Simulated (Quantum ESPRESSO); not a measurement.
## LaS: phonon spectrum and thermodynamics under several settings

```
CELL_PARAMETERS angstrom
0.00000 2.92700 2.92700
2.92700 0.00000 2.92700
2.92700 2.92700 0.00000
ATOMIC_POSITIONS crystal
La 0.00000 0.00000 0.00000
S 0.50000 0.50000 0.50000
```

All runs used Quantum ESPRESSO 7.5; k mesh 8 × 8 × 8; relaxed cell; no spin polarisation; cutoff 612 eV; occupations cold, width 0.2 eV; q mesh 2 × 2 × 2.

```csv
level,potentials,volume (Å³/atom),highest frequency (cm⁻¹),zero-point energy (meV/atom),entropy at room temperature (k_B/atom)
LDA,GBRV 1.5 LDA,24.01,276,33.1,3.98
PBE,GBRV 1.5 PBE,?,?,?,?
```

Problem. What stands in the row left open?

Solution. Volume 25.45 Å³/atom; highest frequency 253 cm⁻¹; zero-point energy 30.5 meV/atom; entropy at room temperature 4.22 k_B/atom.

For the row left open. Caveat: the q mesh is small, so phonon branches between its points and thermal values are rough.

Of two timed runs behind this, the shorter needed 17 min of wall time and the longer 18 min, on one thread of Intel Xeon Platinum 8375C (Ice Lake). The hosts were shared with other jobs, which can slow a run.
